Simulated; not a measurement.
# BeMo3: one candidate structure

Where does BeMo3 go from the start given, Li3N type (P6/mmm, No. 191)?

Computed with an electronic-structure code (DFT PBE, scalar-relativistic, plane waves, PAW, unless a step's input says otherwise).

1 further run of the same task is left out (it didn't finish).

## (1) The system as given

Symmetry: P6/mmm, No. 191, hexagonal system. Conventional cell: a = 4.002 Å, b = 4.002 Å, c = 4.224 Å, α = 90.00°, β = 90.00°, γ = 120.00°. Around Be (site symmetry 6/mmm) lie 8 Mo at 2.11 to 2.31 Å. Mo (site symmetry 6/mmm) is surrounded by 2 Be at 2.11 Å. Mo (site symmetry -6m2) is surrounded by 3 Mo at 2.31 Å and 3 Be at 2.31 Å.

Coordinates:

```cif
data_structure
_symmetry_space_group_name_H-M 'P6/mmm'
_symmetry_Int_Tables_number 191
_cell_length_a 4.0019
_cell_length_b 4.0019
_cell_length_c 4.2235
_cell_angle_alpha 90.000
_cell_angle_beta 90.000
_cell_angle_gamma 120.000
_cell_volume 58.58
loop_
_atom_site_label
_atom_site_type_symbol
_atom_site_symmetry_multiplicity
_atom_site_Wyckoff_symbol
_atom_site_fract_x
_atom_site_fract_y
_atom_site_fract_z
_atom_site_occupancy
Be1 Be 1 a 0.00000 0.00000 0.00000 1
Mo1 Mo 1 b 0.00000 0.00000 0.50000 1
Mo2 Mo 2 c 0.33333 0.66667 0.00000 1
```

This is candidate A: Li3N type (P6/mmm, No. 191).

## (2) Probe: one point at the start (candidate A)

Contents of input.yaml:

```yaml
crystal:
  lattice:
    - [4.0018521109, 0.0, 0.0]
    - [-2.0009260555, 3.4657055903, 0.0]
    - [0.0, 0.0, 4.2235396266]
  atoms:
    - { symbol: Be, position: [0.0, 0.0, 0.0] }
    - { symbol: Mo, position: [0.0, 0.0, 0.5] }
    - { symbol: Mo, position: [0.3333333333, 0.6666666667, 0.0] }
    - { symbol: Mo, position: [0.6666666667, 0.3333333333, 0.0] }
basis:
  ecutwfc: 420
kpoints:
  mp_grid: { grid: [6, 6, 4] }
hamiltonian:
  xc: pbe
scf:
  occupations: { method: gaussian, width: 0.1 }
  lower_state_search: "off"
output:
  forces: true
  stress: true
  eigenvalues: true
```

Started as:

```console
> dft run input.yaml --threads 1 --pin off --max-ram 2560MiB --backend cpu --events-out ev --progress --plain --runs-dir out
```

Output, cut to the lines that bear on the results:

```text
Warning: RAYON_NUM_THREADS=1 ignored (pool sized by the plan → 1); use --threads N
[...]
Pseudopotentials: kind: paw
Pseudopotential: Be, paw, valence charge 2, recommended cutoff 420 eV (normal), Be.paw
Pseudopotential: Mo, paw, valence charge 14, recommended cutoff 420 eV (normal), Mo.paw
Functional definition: PBE
[...]
Crystal: 4 atoms, lattice volume = 58.577 Å³
Basis set: ecut = 420 eV, 1143 PW (Γ), exchange–correlation on 54×54×60 points (8 copies of the dense FFT grid, shifted against one another)
Bands: 27, of which v1, the nominal top of the filled ones, is band 22 counted from 1 (21 counted from 0)
Symmetry: 24 space group operations
Space group: P6/mmm (ITA 191), of the structure as read, at distance tolerance 3.9e-5 Å
[...]
SCF converged after 7 iterations
Free energy (F): -14955.418906 eV
[...]
E sigma→0 (E₀):  -14955.404657 eV
Entropy (-TS):   -0.028498 eV (-7.124 meV/atom)
Fermi energy:    17.325198 eV
[...]
--- Forces (eV/Å), atoms counted from 1 ---
  atom   1  Be     0.00000000     0.00000000     0.00000000
  atom   2  Mo     0.00000000    -0.00000000     0.00000000
  atom   3  Mo     0.00000000     0.00000000     0.00000000
  atom   4  Mo    -0.00000000    -0.00000000     0.00000000
[...]
--- Stress (GPa, compression-positive) ---
       35.583106       0.000000       0.000000
        0.000000      35.583106       0.000000
        0.000000       0.000000      13.474811
  P = ⅓ Tr σ = 28.2137 GPa (282.137 kbar)
--- Band table (eV; the first three rows and the last of 21) ---
[... band rows left out ...]
[...]
```

Wall time 0.95 s (1 thread of Intel Xeon 6975P-C (Granite Rapids), shared host); peak memory 0.36 GiB.

From the probe: pressure 28.2 GPa, largest force 0.00 eV/Å, gap on this mesh none (metal). With stress or forces this large, a rough relaxation on a coarse mesh goes ahead of the careful one.

## (3) Rough relaxation on the coarse mesh (candidate A)

input.yaml, as its differences from that of step 2:

```diff
@@ -23 +23,6 @@
   eigenvalues: true
+relax:
+  adjacent_minimum: "off"
+  f_tol: 0.04
+  max_steps: 70
+  cell: { stress_tol: 0.4 }
```

Started as:

```console
> dft run input.yaml --threads 1 --pin off --max-ram 2560MiB --backend cpu --events-out ev --progress --plain --runs-dir out
```

Output:

```text
Warning: RAYON_NUM_THREADS=1 ignored (pool sized by the plan → 1); use --threads N
Engine: dft, x86_64-unknown-linux-gnu
[... 4 set-up lines as earlier in the session ...]
  parameter kappa = 0.804
  parameter beta = 0.06672455060314922
  exchange = pbe_x(kappa = kappa, mu = beta*pi^2/3)
  correlation = pbe_c(beta = beta)
Crystal: 4 atoms, lattice volume = 58.577 Å³
Basis set: ecut = 420 eV, 1143 PW (Γ), exchange–correlation on 54×54×60 points (8 copies of the dense FFT grid, shifted against one another)
Bands: 27, of which v1, the nominal top of the filled ones, is band 22 counted from 1 (21 counted from 0)
[... 2 set-up lines as earlier in the session ...]
k-points: 21 of 144
Non-local potential: Be, projectors of the file, l = 0: 2, l = 1: 2, l = 2: 1
Non-local potential: Mo, projectors of the file, l = 0: 3, l = 1: 2, l = 2: 2, l = 3: 1
PAW form: soft (Blöchl's): semilocal exchange-correlation on the pseudo side does not see the compensation charge
PAW one-centre angular grid: Be, 110 points (default); XC on 64 Gauss nodes
PAW one-centre angular grid: Mo, 590 points (default); XC on 64 Gauss nodes
Initial density: superposition of atomic densities (neutral atoms: chi_scale 0, normalization atom), corrected by the library's trained network
Initial wavefunctions: pseudopotential atomic-orbital guess
Functional: x = pbe(κ = 0.804, μ = 0.2195149727645171), c = pbe(β = 0.06672455060314922)
SCF iter   1: F=—  HF=-14955.488101 eV  |F-HF|=—  |Δ(HF+E_count)|=         —  Δρ=2.75e-2  dr2=1.25e0  ethr=1.77e-3  ⟨swp⟩=5.9  Hψ=2357  notcnv=0
preconditioner: auto → Kerker (q_TF=auto, 2.601 Å⁻¹)  [metal: Δε(μ)=0.039 eV  Ē_g=4.280 eV  σ=0.100 eV  W_gap=0.21  n_scr=20 (ndim 8)  ℏωp=21.7 eV  f_vac=0.000  D(μ)=8.57/eV (n_scr^D=144)]
SCF iter   2: F=—  HF=-14955.434335 eV  |F-HF|=—  |Δ(HF+E_count)|=   5.38e-2  Δρ=1.19e-2  dr2=2.16e-1  ethr=1.77e-3  ⟨swp⟩=1.0  Hψ=735  notcnv=0
SCF iter   3: F=—  HF=-14955.420285 eV  |F-HF|=—  |Δ(HF+E_count)|=   1.41e-2  Δρ=3.73e-3  dr2=2.15e-2  ethr=4.91e-4  ⟨swp⟩=1.1  Hψ=564  notcnv=0
SCF iter   4: F=—  HF=-14955.418905 eV  |F-HF|=—  |Δ(HF+E_count)|=   1.38e-3  Δρ=5.25e-4  dr2=1.94e-4  ethr=4.89e-5  ⟨swp⟩=1.4  Hψ=572  notcnv=0
SCF iter   5: F=—  HF=-14955.418933 eV  |F-HF|=—  |Δ(HF+E_count)|=   2.80e-5  Δρ=9.71e-5  dr2=5.42e-6  ethr=4.42e-7  ⟨swp⟩=2.2  Hψ=772  notcnv=0
SCF iter   6: F=—  HF=-14955.418906 eV  |F-HF|=—  |Δ(HF+E_count)|=   2.71e-5  Δρ=2.64e-5  dr2=5.49e-7  ethr=1.23e-8  ⟨swp⟩=2.4  Hψ=834  notcnv=0  defer=1
SCF iter   7: F=-14955.418906 eV  HF=-14955.418906 eV  |F-HF|=3.57e-8  |Δ(HF+E_count)|=   4.38e-8  Δρ=7.41e-6  dr2=5.64e-8  ethr=2.27e-10  ⟨swp⟩=6.1  Hψ=2231  notcnv=0
SCF 1 converged in 7 iterations: F = -14955.418906 eV  dr2 = 5.64e-8
relax step   1: F+E_penalty+E_count = -14955.41890623 eV  Δ(F+E_penalty+E_count) = +0.000e0 eV  max|allowed force component| = 1.388e-16 eV/Å  Δτ_max = 0.0000 Å  P = +28.214 GPa  Ω = 58.577 Å³  (7 SCF iters, dr2 threshold 1.00e-7 eV, accepted)
Crystal: 4 atoms, lattice volume = 65.993 Å³
Basis set: ecut = 420 eV, 1257 PW (Γ), exchange–correlation on 54×54×60 points (8 copies of the dense FFT grid, shifted against one another)
Initial density: handed on by an earlier stage of this run
Initial wavefunctions: those handed on with the density
iter 1 solved again at ethr=2.71e-3 eV; its pass at ethr=3.10e-3 eV (dr2=1.19e0 eV) is discarded
SCF iter   1: F=—  HF=-14956.249733 eV  |F-HF|=—  |Δ(HF+E_count)|=         —  Δρ=2.58e-2  dr2=1.19e0  ethr=2.71e-3  ⟨swp⟩=1.0  Hψ=3376  notcnv=0
preconditioner: auto → Kerker (q_TF=auto, 2.550 Å⁻¹)  [metal: Δε(μ)=0.021 eV  Ē_g=3.669 eV  σ=0.100 eV  W_gap=0.12  n_scr=20 (ndim 8)  ℏωp=20.4 eV  f_vac=0.000  D(μ)=8.52/eV (n_scr^D=144)]
SCF iter   2: F=—  HF=-14956.167285 eV  |F-HF|=—  |Δ(HF+E_count)|=   8.24e-2  Δρ=1.05e-2  dr2=1.97e-1  ethr=2.71e-3  ⟨swp⟩=1.0  Hψ=567  notcnv=0
SCF iter   3: F=—  HF=-14956.143702 eV  |F-HF|=—  |Δ(HF+E_count)|=   2.36e-2  Δρ=2.99e-3  dr2=1.63e-2  ethr=4.48e-4  ⟨swp⟩=1.1  Hψ=592  notcnv=0
SCF iter   4: F=—  HF=-14956.140984 eV  |F-HF|=—  |Δ(HF+E_count)|=   2.72e-3  Δρ=5.64e-4  dr2=2.61e-4  ethr=3.70e-5  ⟨swp⟩=1.7  Hψ=666  notcnv=0
SCF iter   5: F=—  HF=-14956.140892 eV  |F-HF|=—  |Δ(HF+E_count)|=   9.22e-5  Δρ=1.60e-4  dr2=2.85e-5  ethr=5.94e-7  ⟨swp⟩=2.0  Hψ=777  notcnv=0
SCF iter   6: F=—  HF=-14956.140888 eV  |F-HF|=—  |Δ(HF+E_count)|=   3.23e-6  Δρ=4.76e-5  dr2=2.24e-6  ethr=6.48e-8  ⟨swp⟩=2.0  Hψ=694  notcnv=0
SCF iter   7: F=-14956.140888 eV  HF=-14956.140888 eV  |F-HF|=5.82e-9  |Δ(HF+E_count)|=   9.99e-8  Δρ=1.02e-5  dr2=5.86e-8  ethr=9.09e-10  ⟨swp⟩=5.8  Hψ=2170  notcnv=0
SCF 2 converged in 7 iterations: F = -14956.140888 eV  dr2 = 5.86e-8
relax step   2: F+E_penalty+E_count = -14956.14088819 eV  Δ(F+E_penalty+E_count) = -7.220e-1 eV  max|allowed force component| = 6.939e-17 eV/Å  Δτ_max = 0.0000 Å  P = +2.262 GPa  Ω = 65.993 Å³  energy of the carried Pulay correction = -1.883e-3 eV  (7 SCF iters, dr2 threshold 4.00e-7 eV, accepted)
Crystal: 4 atoms, lattice volume = 66.678 Å³
Basis set: ecut = 420 eV, 1269 PW (Γ), exchange–correlation on 54×54×60 points (8 copies of the dense FFT grid, shifted against one another)
iter 1 solved again at ethr=4.69e-5 eV; its pass at ethr=3.10e-3 eV (dr2=2.06e-2 eV) is discarded
SCF iter   1: F=—  HF=-14956.155111 eV  |F-HF|=—  |Δ(HF+E_count)|=         —  Δρ=3.23e-3  dr2=2.01e-2  ethr=4.69e-5  ⟨swp⟩=1.8  Hψ=2780  notcnv=0
preconditioner: auto → Kerker (q_TF=auto, 2.546 Å⁻¹)  [metal: Δε(μ)=0.014 eV  Ē_g=3.669 eV  σ=0.100 eV  W_gap=0.08  n_scr=20 (ndim 8)  ℏωp=20.3 eV  f_vac=0.000  D(μ)=7.61/eV (n_scr^D=96)]
SCF iter   2: F=—  HF=-14956.154142 eV  |F-HF|=—  |Δ(HF+E_count)|=   9.69e-4  Δρ=1.35e-3  dr2=3.60e-3  ethr=4.57e-5  ⟨swp⟩=1.0  Hψ=567  notcnv=0
SCF iter   3: F=—  HF=-14956.153880 eV  |F-HF|=—  |Δ(HF+E_count)|=   2.62e-4  Δρ=3.21e-4  dr2=1.86e-4  ethr=8.18e-6  ⟨swp⟩=1.0  Hψ=568  notcnv=0
SCF iter   4: F=—  HF=-14956.153835 eV  |F-HF|=—  |Δ(HF+E_count)|=   4.50e-5  Δρ=5.30e-5  dr2=1.45e-6  ethr=4.23e-7  ⟨swp⟩=1.3  Hψ=581  notcnv=0
iter 5 did not close the SCF: its close was put off for the readings that it lacked (scf_convergence_deferred on its scf_iter line)
SCF iter   5: F=-14956.153835 eV  HF=-14956.153835 eV  |F-HF|=3.58e-8  |Δ(HF+E_count)|=   7.11e-8  Δρ=9.47e-6  dr2=8.71e-8  ethr=3.30e-9  ⟨swp⟩=2.0  Hψ=775  notcnv=0
SCF iter   6: F=-14956.153835 eV  HF=-14956.153835 eV  |F-HF|=5.99e-9  |Δ(HF+E_count)|=   9.27e-9  Δρ=3.38e-6  dr2=1.34e-8  ethr=1.98e-10  ⟨swp⟩=2.3  Hψ=1782  notcnv=0
SCF 3 converged in 6 iterations: F = -14956.153835 eV  dr2 = 1.34e-8
relax step   3: F+E_penalty+E_count = -14956.15383459 eV  Δ(F+E_penalty+E_count) = -1.295e-2 eV  max|allowed force component| = 1.087e-16 eV/Å  Δτ_max = 0.0000 Å  P = +0.263 GPa  Ω = 66.678 Å³  energy of the carried Pulay correction = -2.056e-3 eV  (6 SCF iters, dr2 threshold 4.00e-7 eV, accepted)
Crystal: 4 atoms, lattice volume = 66.700 Å³
iter 1 solved again at ethr=1.14e-5 eV; its pass at ethr=3.10e-3 eV (dr2=5.02e-3 eV) is discarded
SCF iter   1: F=—  HF=-14956.156009 eV  |F-HF|=—  |Δ(HF+E_count)|=         —  Δρ=1.58e-3  dr2=4.91e-3  ethr=1.14e-5  ⟨swp⟩=2.0  Hψ=2754  notcnv=0
preconditioner: auto → Kerker (q_TF=auto, 2.546 Å⁻¹)  [metal: Δε(μ)=0.008 eV  Ē_g=3.665 eV  σ=0.100 eV  W_gap=0.05  n_scr=20 (ndim 8)  ℏωp=20.3 eV  f_vac=0.000  D(μ)=7.45/eV (n_scr^D=84)]
SCF iter   2: F=—  HF=-14956.155794 eV  |F-HF|=—  |Δ(HF+E_count)|=   2.16e-4  Δρ=6.95e-4  dr2=9.54e-4  ethr=1.12e-5  ⟨swp⟩=1.0  Hψ=567  notcnv=0
SCF iter   3: F=—  HF=-14956.155721 eV  |F-HF|=—  |Δ(HF+E_count)|=   7.25e-5  Δρ=1.73e-4  dr2=5.82e-5  ethr=2.17e-6  ⟨swp⟩=1.1  Hψ=570  notcnv=0
SCF iter   4: F=—  HF=-14956.155687 eV  |F-HF|=—  |Δ(HF+E_count)|=   3.40e-5  Δρ=3.33e-5  dr2=7.01e-7  ethr=1.32e-7  ⟨swp⟩=1.5  Hψ=585  notcnv=0
iter 5 did not close the SCF: its close was put off for the readings that it lacked (scf_convergence_deferred on its scf_iter line)
SCF iter   5: F=-14956.155687 eV  HF=-14956.155687 eV  |F-HF|=2.89e-8  |Δ(HF+E_count)|=   2.45e-7  Δρ=8.45e-6  dr2=4.88e-8  ethr=1.59e-9  ⟨swp⟩=2.1  Hψ=826  notcnv=0
SCF iter   6: F=-14956.155687 eV  HF=-14956.155687 eV  |F-HF|=4.02e-9  |Δ(HF+E_count)|=   9.49e-9  Δρ=2.16e-6  dr2=5.86e-9  ethr=1.11e-10  ⟨swp⟩=2.3  Hψ=1871  notcnv=0
SCF 4 converged in 6 iterations: F = -14956.155687 eV  dr2 = 5.86e-9
relax step   4: F+E_penalty+E_count = -14956.15568711 eV  Δ(F+E_penalty+E_count) = -1.853e-3 eV  max|allowed force component| = 2.128e-16 eV/Å  Δτ_max = 0.0000 Å  P = -0.095 GPa  Ω = 66.700 Å³  energy of the carried Pulay correction = -2.072e-3 eV  (6 SCF iters, dr2 threshold 4.00e-7 eV, accepted)
Basis set: ecut = 420 eV, 1269 PW (Γ), exchange–correlation on 60×60×60 points (8 copies of the dense FFT grid, shifted against one another)
Initial wavefunctions: pseudopotential atomic-orbital guess (no wavefunctions were taken with the density)
iter 1 solved again at ethr=3.34e-7 eV; its pass at ethr=3.10e-3 eV (dr2=1.47e-4 eV) is discarded
SCF iter   1: F=—  HF=-14956.157634 eV  |F-HF|=—  |Δ(HF+E_count)|=         —  Δρ=2.79e-4  dr2=4.53e-6  ethr=3.34e-7  ⟨swp⟩=3.0  Hψ=3706  notcnv=0
preconditioner: auto → Kerker (q_TF=auto, 2.546 Å⁻¹)  [metal: Δε(μ)=0.023 eV  Ē_g=3.668 eV  σ=0.100 eV  W_gap=0.13  n_scr=20 (ndim 8)  ℏωp=20.3 eV  f_vac=0.000  D(μ)=7.39/eV (n_scr^D=84)]
SCF iter   2: F=—  HF=-14956.157747 eV  |F-HF|=—  |Δ(HF+E_count)|=   1.13e-4  Δρ=1.45e-4  dr2=1.23e-6  ethr=1.03e-8  ⟨swp⟩=1.9  Hψ=745  notcnv=0
SCF iter   3: F=—  HF=-14956.157765 eV  |F-HF|=—  |Δ(HF+E_count)|=   1.74e-5  Δρ=4.66e-6  dr2=4.39e-9  ethr=2.79e-9  ⟨swp⟩=2.7  Hψ=1023  notcnv=0
iter 4 did not close the SCF: its close was put off for the readings that it lacked (scf_convergence_deferred on its scf_iter line)
SCF iter   4: F=-14956.157765 eV  HF=-14956.157765 eV  |F-HF|=2.58e-10  |Δ(HF+E_count)|=   2.21e-9  Δρ=1.42e-6  dr2=9.45e-10  ethr=9.97e-12  ⟨swp⟩=2.4  Hψ=925  notcnv=0
iter 5 did not close the SCF: its close was put off for the readings that it lacked (scf_convergence_deferred on its scf_iter line)
SCF iter   5: F=-14956.157765 eV  HF=-14956.157765 eV  |F-HF|=1.64e-11  |Δ(HF+E_count)|=  1.84e-10  Δρ=3.97e-7  dr2=7.94e-11  ethr=2.15e-12  ⟨swp⟩=1.0  Hψ=567  notcnv=0
SCF iter   6: F=-14956.157765 eV  HF=-14956.157765 eV  |F-HF|=0.00e0  |Δ(HF+E_count)|=  1.46e-11  Δρ=7.48e-8  dr2=5.27e-12  ethr=1.00e-12  ⟨swp⟩=2.0  Hψ=1427  notcnv=0
SCF 5 converged in 6 iterations: F = -14956.157765 eV  dr2 = 5.27e-12
relax step   5: F+E_penalty+E_count = -14956.15776464 eV  Δ(F+E_penalty+E_count) = -2.078e-3 eV  max|allowed force component| = 2.174e-16 eV/Å  Δτ_max = 0.0000 Å  P = -0.083 GPa  Ω = 66.700 Å³  stress off target by 8.97e-2 GPa  SCF on the basis re-selected at this cell (its energy is not comparable with the rows above)  (6 SCF iters)
basis re-selected at this cell: Δ(F+E_penalty+E_count) = -2.078e-3 eV, ΔP = +0.012 GPa vs the last step (what re-selecting the basis moved, of the pressure what is left beyond the Pulay correction that the steps carried, after the strain that the cell walked since its last selection, with what the two solves' SCF thresholds leave and, on support functions, any second-order correction that the steps lacked; it is no measure of the basis error at this ecutwfc). The dense FFT grid was sized anew with the basis: this SCF ran on 30×30×30 points, the steps before it on 27×27×30, so part of this shift can come from that change (see relax.cell in the input reference). This SCF's stress stands 8.97e-2 GPa from its target on what of the cell is left free (relax.cell.stress_tol is 4.00e-1 GPa) and its largest allowed force component is 2.17e-16 eV/Å (relax.f_tol is 4.00e-2 eV/Å): within both
SCF converged after 6 iterations
Free energy (F): -14956.157765 eV
Harris-Foulkes:  -14956.157765 eV  (|F-HF|=0.00e0)
Internal energy: -14956.120811 eV  (E = F + TS)
E sigma→0 (E₀):  -14956.139288 eV
Entropy (-TS):   -0.036954 eV (-9.238 meV/atom)
Fermi energy:    14.707288 eV
--- Per-component energies (eV) ---
  E_band       = -392.095587
  E_kinetic    = 1342.664884
  E_local      = -3363.644446  (includes V_loc(G=0)·N_el)
  E_nonlocal   = 439.295445
  E_hartree    = 1163.970340
  E_xc         = -566.476188
  E_vxc        = -702.664504  (∫ρ·V_xc dr)
  E_paw        = -9665.330968  (= ΣΔE_a)
  E_vpaw       = -435.687735  (= ΣTr[D̂ρ^β])
  E_aug_tail   = 0.000118  (compensation charges beyond the density's cutoff)
  E_ewald      = -4306.599996
  E_smearing   = -0.036954  (= −TS)
  E_closure    = -0.000000  (closes the sum)
  Σ components = -14956.157765   (vs F -14956.157765, Δ=0.00e0)
--- Forces (eV/Å), atoms counted from 1 ---
  atom   1  Be    -0.00000000    -0.00000000     0.00000000
  atom   2  Mo     0.00000000     0.00000000     0.00000000
  atom   3  Mo    -0.00000000    -0.00000000     0.00000000
  atom   4  Mo     0.00000000     0.00000000    -0.00000000
  max |Σ_I F_I| component: 1.85e-17 eV/Å
--- Stress (GPa, compression-positive) ---
       -0.079728       0.000000      -0.000000
        0.000000      -0.079728       0.000000
       -0.000000       0.000000      -0.089716
  P = ⅓ Tr σ = -0.0831 GPa (-0.831 kbar)
--- Band table (eV; the first three rows and the last of 21) ---
  k-point 0: bands = ["-46.2097", "-46.1408", "-45.6043", "-20.8297", "-20.8297", "-20.3365", "-20.3030", "-20.3030", "-20.0404", "-19.7334", "-19.3108", "-19.3108", "7.7158", "10.9730", "11.8557", "11.8557", "13.2083", "13.2083", "13.5582", "13.5582", "13.8863", "13.8863", "14.8309", "14.8747", "14.8747", "15.9010", "16.0613"]
  k-point 1: bands = ["-46.2041", "-46.1467", "-45.6042", "-20.8294", "-20.8294", "-20.2990", "-20.2990", "-20.2936", "-20.0843", "-19.7356", "-19.3149", "-19.3149", "8.2138", "11.2940", "11.2940", "11.3332", "12.4287", "12.4287", "13.4300", "14.4261", "14.4261", "14.5729", "14.5729", "15.3010", "15.4070", "15.4070", "16.4927"]
  k-point 2: bands = ["-46.1968", "-46.1542", "-45.6042", "-20.8290", "-20.8290", "-20.2950", "-20.2950", "-20.1942", "-20.1846", "-19.7378", "-19.3189", "-19.3189", "9.0096", "10.9439", "10.9439", "11.2540", "12.0343", "12.0343", "12.8183", "14.2143", "14.5118", "14.5118", "15.8876", "15.8876", "16.0439", "16.0439", "16.4479"]
  k-point 20: bands = ["-46.1963", "-45.8847", "-45.8847", "-21.0693", "-20.3287", "-20.3287", "-20.1661", "-20.0777", "-20.0777", "-19.9361", "-19.9361", "-19.0620", "9.6110", "10.3425", "11.6713", "11.6713", "13.0414", "13.0414", "13.1027", "13.1027", "13.6073", "14.5687", "14.5687", "15.4713", "15.4946", "15.4946", "17.7559"]
--- Relaxed structure (4 steps of the walk, 4 accepted, 1 SCFs on fresh bases) ---
  F+E_penalty+E_count = -14956.15776464 eV   max|allowed force component| = 2.174e-16 eV/Å   (the final SCF, on the basis selected at the relaxed cell)
  cell:  # Å, volume = 66.6996 Å³
    - [4.233269673986763, 3.053708799084501e-11, 0.0]
    - [-2.116634837019827, 3.666119078727537, 0.0]
    - [0.0, 0.0, 4.297743303973525]
  atoms:
    - { symbol: Be, position: [-2.974454844245621e-34, -2.700407054122338e-34, 0.0] }
    - { symbol: Mo, position: [-5.952376278033566e-34, -1.1383387935599511e-33, 0.5] }
    - { symbol: Mo, position: [0.33333333333333326, 0.6666666666666666, 0.0] }
    - { symbol: Mo, position: [0.6666666666666666, 0.3333333333333332, 0.0] }
```

It took 5.2 s on 1 thread of Intel Xeon 6975P-C (Granite Rapids), shared host; peak memory 0.39 GiB.

The steps of the relaxation:

```csv
step,energy from step 1 (eV/cell),largest force component (eV/Å),pressure (GPa),volume (Å³)
1,0.0000,0.0000,28.21,58.58
2,-0.7220,0.0000,2.26,65.99
3,-0.7349,0.0000,0.26,66.68
4,-0.7368,0.0000,-0.09,66.70
5,-0.7389,0.0000,-0.08,66.70
```

Step 1 is the start. Step 5 repeats the geometry before it on a plane-wave basis chosen anew for that cell, so its energy need not be comparable with the rows above.

|  | before | after | change |
| --- | --- | --- | --- |
| a (Å) | 4.002 | 4.233 | +5.8 % |
| b (Å) | 4.002 | 4.233 | +5.8 % |
| c (Å) | 4.224 | 4.298 | +1.8 % |
| volume (Å³/atom) | 14.64 | 16.67 | +13.9 % |
| shortest distance (Å) | 2.112 | 2.149 | +1.8 % |
| space group (0.01 Å) | P6/mmm | P6/mmm | same |

Forces and stress were held to the start's 24 operations: a distortion of lower symmetry was not tested.

(Continued in part 2 of 4.)
